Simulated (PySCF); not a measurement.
# CsF: changing the method, part 3 of 3

PySCF 2.14.0; each run moves one setting of the base script, with the edits that it forces. Earlier steps stand in the parts before.

## (5) Olyp (RKS)

Run 3 changes functional: none (Hartree–Fock) → olyp; SCF type: RHF → RKS; step after the SCF: mp2 → analyze.

Contents of input.py:

```python
from pyscf import gto, dft

mol = gto.M(
    atom='Cs 0 0 0; F 0 0 2.623',
    basis='jorge-dzp-dkh',
    charge=0,
    spin=0,
    verbose=4,
)
mf = dft.RKS(mol, xc='olyp')
mf = mf.sfx2c1e()
mf.kernel()
mf.analyze()
print('orbital energies (hartree):', mf.mo_energy[..., max(0, mol.nelec[1]-3):mol.nelec[0]+3].round(4))
```

Started as:

```
OMP_NUM_THREADS=1 python input.py
```

The program printed:

```text
[... 20 set-up lines left out, the same as in an earlier log ...]
******** <class 'pyscf.x2c.sfx2c1e.sfX2C1eRKS'> ********
method = sfX2C1eRKS
[... 12 set-up lines left out, the same as in an earlier log ...]
XC library pyscf.dft.libxc version 7.0.0
    S. Lehtola, C. Steigemann, M. J.T. Oliveira, and M. A.L. Marques.,  SoftwareX 7, 1–5 (2018)
XC functionals = olyp
    N. C. Handy and A. J. Cohen.,  Mol. Phys. 99, 403 (2001)
    C. Lee, W. Yang, and R. G. Parr.,  Phys. Rev. B 37, 785 (1988)
    B. Miehlich, A. Savin, H. Stoll, and H. Preuss.,  Chem. Phys. Lett. 157, 200 (1989)
radial grids:
    Treutler-Ahlrichs [JCP 102, 346 (1995); DOI:10.1063/1.469408] (M4) radial grids
[... 1 set-up line left out, the same as in an earlier log ...]
becke partition: Becke, JCP 88, 2547 (1988); DOI:10.1063/1.454033
pruning grids: <function nwchem_prune>
grids dens level: 3
symmetrized grids: False
atomic radii adjust function: <function treutler_atomic_radii_adjust>
small_rho_cutoff = 0
[... 6 set-up lines left out, the same as in an earlier log ...]
tot grids = 37976
init E= -7885.50660043335
  HOMO = -0.453219160644226  LUMO = -0.0735448386670272  gap/eV = 10.33146
cycle= 1 E= -7886.22713714928  delta_E= -0.721  |g|= 0.953  |ddm|=  1.3
  HOMO = -0.00366376663532914  LUMO = 0.022520358240028  gap/eV = 0.71251
cycle= 2 E= -7875.06040404542  delta_E= 11.2  |g|= 2.78  |ddm|= 5.16
  HOMO = -0.50726501993062  LUMO = -0.0875792133477193  gap/eV = 11.42023
cycle= 3 E= -7886.21061749385  delta_E= -11.2  |g|= 0.975  |ddm|= 5.17
  HOMO = -0.508078546227294  LUMO = -0.0877590494334803  gap/eV = 11.43748
cycle= 4 E= -7886.21128904865  delta_E= -0.000672  |g|= 0.973  |ddm|= 0.005
  HOMO = -0.491893013636423  LUMO = -0.0846360569198612  gap/eV = 11.08203
cycle= 5 E= -7886.22637715735  delta_E= -0.0151  |g|= 0.934  |ddm|= 0.0649
  HOMO = -0.0204230409538923  LUMO = -0.0139831296811654  gap/eV = 0.17524
cycle= 6 E= -7882.01061205158  delta_E= 4.22  |g|= 3.98  |ddm|= 4.48
  HOMO = -0.0142308736526264  LUMO = -0.00188002205584581  gap/eV = 0.33608
cycle= 7 E= -7879.12820585914  delta_E= 2.88  |g|= 4.49  |ddm|= 0.994
  HOMO = -0.0315477645957962  LUMO = -0.0300576025279434  gap/eV = 0.04055
cycle= 8 E= -7884.15078622029  delta_E= -5.02  |g|= 2.74  |ddm|= 1.91
  HOMO = -0.0325637321476727  LUMO = -0.0314603996753006  gap/eV = 0.03002
cycle= 9 E= -7884.26450985059  delta_E= -0.114  |g|= 2.65  |ddm|= 0.071
  HOMO = -0.0558408500392403  LUMO = -0.0522881315342819  gap/eV = 0.09667
cycle= 10 E= -7885.7814985343  delta_E= -1.52  |g|= 1.51  |ddm|= 1.51
  HOMO = -0.0132148595602936  LUMO = 0.00479298943367046  gap/eV = 0.49002
cycle= 11 E= -7877.32027290927  delta_E= 8.46  |g|= 4.05  |ddm|=  3.4
  HOMO = -0.22635093765879  LUMO = -0.0743231637132264  gap/eV = 4.13689
cycle= 12 E= -7886.37782103972  delta_E= -9.06  |g|= 0.283  |ddm|= 4.71
  HOMO = -0.0993655766079281  LUMO = -0.0719476965541679  gap/eV = 0.74608
cycle= 13 E= -7886.39071330719  delta_E= -0.0129  |g|= 0.21  |ddm|= 1.28
  HOMO = -0.111731174766836  LUMO = -0.0690876603746412  gap/eV = 1.16039
cycle= 14 E= -7886.40282114002  delta_E= -0.0121  |g|= 0.0233  |ddm|= 0.547
  HOMO = -0.108272437491349  LUMO = -0.0722732646568622  gap/eV = 0.97959
cycle= 15 E= -7886.40299765233  delta_E= -0.000177  |g|= 0.0186  |ddm|= 0.141
  HOMO = -0.110891723190624  LUMO = -0.0722014829915377  gap/eV = 1.05282
cycle= 16 E= -7886.40311806989  delta_E= -0.00012  |g|= 0.00329  |ddm|= 0.0605
  HOMO = -0.11070677557787  LUMO = -0.0724360902944539  gap/eV = 1.04140
cycle= 17 E= -7886.40312226368  delta_E= -4.19e-06  |g|= 0.000291  |ddm|= 0.00837
  HOMO = -0.11067111780678  LUMO = -0.0724566286478113  gap/eV = 1.03987
cycle= 18 E= -7886.40312229504  delta_E= -3.14e-08  |g|= 9.68e-05  |ddm|= 0.00111
  HOMO = -0.110681879702918  LUMO = -0.0724553728956254  gap/eV = 1.04020
cycle= 19 E= -7886.40312229859  delta_E= -3.55e-09  |g|= 3.03e-06  |ddm|= 0.000268
  HOMO = -0.110682309475377  LUMO = -0.0724554474728747  gap/eV = 1.04021
cycle= 20 E= -7886.40312229861  delta_E= -1.46e-11  |g|= 2.32e-07  |ddm|= 6.9e-06
  HOMO = -0.110682458359809  LUMO = -0.0724554706542527  gap/eV = 1.04021
Extra cycle  E= -7886.40312229861  delta_E= -1.82e-12  |g|= 1.21e-06  |ddm|= 3.5e-06
converged SCF energy = -7886.40312229861
**** SCF Summaries ****
Total Energy =                       -7886.403122298610469
Nuclear Repulsion Energy =              99.863789327258857
One-electron Energy =               -10988.091966981406586
Two-electron Energy =                 3001.825055355537643
Two-electron Coulomb Energy =         3209.505346944026769
DFT Exchange-Correlation Energy =     -207.680291588489240
HOMO-LUMO gap [eV] =                     1.040209318837674
**** MO energy ****
MO #1   energy= -1312.8273706908   occ= 2
MO #2   energy= -205.733281283097  occ= 2
MO #3   energy= -185.056796258266  occ= 2
MO #4   energy= -185.05679625826   occ= 2
MO #5   energy= -185.056735631734  occ= 2
MO #6   energy= -42.7294978177397  occ= 2
MO #7   energy= -35.9180930226439  occ= 2
MO #8   energy= -35.9180930226159  occ= 2
MO #9   energy= -35.9178730669887  occ= 2
MO #10  energy= -25.9936817345501  occ= 2
MO #11  energy= -25.9936817345382  occ= 2
MO #12  energy= -25.9933763851505  occ= 2
MO #13  energy= -25.9933763851458  occ= 2
MO #14  energy= -25.9932766981798  occ= 2
MO #15  energy= -24.041786093208   occ= 2
MO #16  energy= -8.04589746548868  occ= 2
MO #17  energy= -5.86386089015707  occ= 2
MO #18  energy= -5.86386089015164  occ= 2
MO #19  energy= -5.86176121030393  occ= 2
MO #20  energy= -2.71516215550691  occ= 2
MO #21  energy= -2.71516215448878  occ= 2
MO #22  energy= -2.71295969823749  occ= 2
MO #23  energy= -2.71295969822604  occ= 2
MO #24  energy= -2.71225517518751  occ= 2
MO #25  energy= -0.983006470149481 occ= 2
MO #26  energy= -0.799324819733912 occ= 2
MO #27  energy= -0.49820413868179  occ= 2
MO #28  energy= -0.498204138658815 occ= 2
MO #29  energy= -0.481463801192633 occ= 2
MO #30  energy= -0.117839865049021 occ= 2
MO #31  energy= -0.110682458384549 occ= 2
MO #32  energy= -0.110682458359809 occ= 2
MO #33  energy= -0.0724554706542527 occ= 0
MO #34  energy= -0.0193498267967637 occ= 0
MO #35  energy= -0.019349826773278 occ= 0
MO #36  energy= 0.00610047803764957 occ= 0
MO #37  energy= 0.0152556085170837 occ= 0
MO #38  energy= 0.423855432083971  occ= 0
MO #39  energy= 0.423855432127305  occ= 0
MO #40  energy= 0.47594203895964   occ= 0
MO #41  energy= 0.920765903087796  occ= 0
MO #42  energy= 0.920765903135993  occ= 0
MO #43  energy= 0.964219843779182  occ= 0
MO #44  energy= 1.69882157266716   occ= 0
MO #45  energy= 3.78700740298407   occ= 0
MO #46  energy= 3.78704847417688   occ= 0
MO #47  energy= 3.78704847420587   occ= 0
MO #48  energy= 3.79323381581709   occ= 0
MO #49  energy= 3.79398408418126   occ= 0
MO #50  energy= 10.4470801499352   occ= 0
MO #51  energy= 10.447080150436    occ= 0
MO #52  energy= 10.4486038746956   occ= 0
MO #53  energy= 10.4486038747133   occ= 0
MO #54  energy= 10.4525293178506   occ= 0
MO #55  energy= 41.5374378601878   occ= 0
MO #56  energy= 1233.530071296     occ= 0
 ** Mulliken pop on meta-lowdin orthogonal AOs  **
 ** Mulliken pop  **
pop of  0 Cs 1s           2.00000
pop of  0 Cs 2s           1.99989
pop of  0 Cs 3s           1.99999
pop of  0 Cs 4s           1.99999
pop of  0 Cs 5s           1.99959
pop of  0 Cs 6s           0.10397
pop of  0 Cs 7s           0.00949
pop of  0 Cs 8s           0.00929
pop of  0 Cs 2px          2.00000
pop of  0 Cs 2py          2.00000
pop of  0 Cs 2pz          2.00000
pop of  0 Cs 3px          1.99999
pop of  0 Cs 3py          1.99999
pop of  0 Cs 3pz          1.99998
pop of  0 Cs 4px          1.99990
pop of  0 Cs 4py          1.99990
pop of  0 Cs 4pz          1.99981
pop of  0 Cs 5px          1.99963
pop of  0 Cs 5py          1.99963
pop of  0 Cs 5pz          1.99576
pop of  0 Cs 6px          0.02856
pop of  0 Cs 6py          0.02856
pop of  0 Cs 6pz          0.02571
pop of  0 Cs 7px          0.00066
pop of  0 Cs 7py          0.00066
pop of  0 Cs 7pz          0.00112
pop of  0 Cs 3dxy         1.99999
pop of  0 Cs 3dyz         1.99999
pop of  0 Cs 3dz^2        1.99999
pop of  0 Cs 3dxz         1.99999
pop of  0 Cs 3dx2-y2      1.99999
pop of  0 Cs 4dxy         1.99998
pop of  0 Cs 4dyz         1.99997
pop of  0 Cs 4dz^2        1.99994
pop of  0 Cs 4dxz         1.99997
pop of  0 Cs 4dx2-y2      1.99998
pop of  0 Cs 5dxy         0.00003
pop of  0 Cs 5dyz         0.00004
pop of  0 Cs 5dz^2        0.00004
pop of  0 Cs 5dxz         0.00004
pop of  0 Cs 5dx2-y2      0.00003
pop of  1 F 1s            1.99998
pop of  1 F 2s            1.98171
pop of  1 F 3s            0.00110
pop of  1 F 4s            0.00008
pop of  1 F 2px           1.96483
pop of  1 F 2py           1.96483
pop of  1 F 2pz           1.86514
pop of  1 F 3px           0.00640
pop of  1 F 3py           0.00640
pop of  1 F 3pz           0.00737
pop of  1 F 3dxy          0.00000
pop of  1 F 3dyz          0.00003
pop of  1 F 3dz^2         0.00005
pop of  1 F 3dxz          0.00003
pop of  1 F 3dx2-y2       0.00000
 ** Mulliken atomic charges  **
charge of    0Cs =      0.79795
charge of    1F =     -0.79795
Dipole moment(X, Y, Z, Debye):  0.00000, -0.00000, -9.22279
orbital energies (hartree): [-0.1178 -0.1107 -0.1107 -0.0725 -0.0193 -0.0193]
```

Wall time 4.4 s (1 thread of Arm Neoverse V1, shared host); peak memory 0.22 GiB.

Outcome: E(SCF) = -7886.403122 Eh, μ = 9.22 D.

## (6) All runs together

The summary covers parts 1 to 3.

```tsv
run	E(SCF) (hartree)	from base (eV)	cycles	gap (eV)	SCF dipole (D)	after the SCF
base	-7880.572326	0	9	8.92	11.80	MP2 correlation -6.797 eV, core frozen
NEVPT2	-7880.572326	0.0000	9	8.92	11.80	NEVPT2 correlation -9.681 eV (from the SCF energy, the CASSCF gain included)
geometry optimisation	-7880.572326	0.0000	9	8.92	n/a	bond 2.512 Å, -0.034 eV
olyp (RKS)	-7886.403122	not comparable	20	1.04	9.22	n/a
```

SCF columns refer to the geometry typed in the script.

Wall time on 1 thread of Arm Neoverse V1, shared host, start-up included: base 1.6 s; NEVPT2 2.1 s; geometry optimisation 13 s; olyp (RKS) 4.4 s.

A lower total energy from another functional means nothing by itself. The dearest run is “geometry optimisation”, at 13 s against 1.6 s.
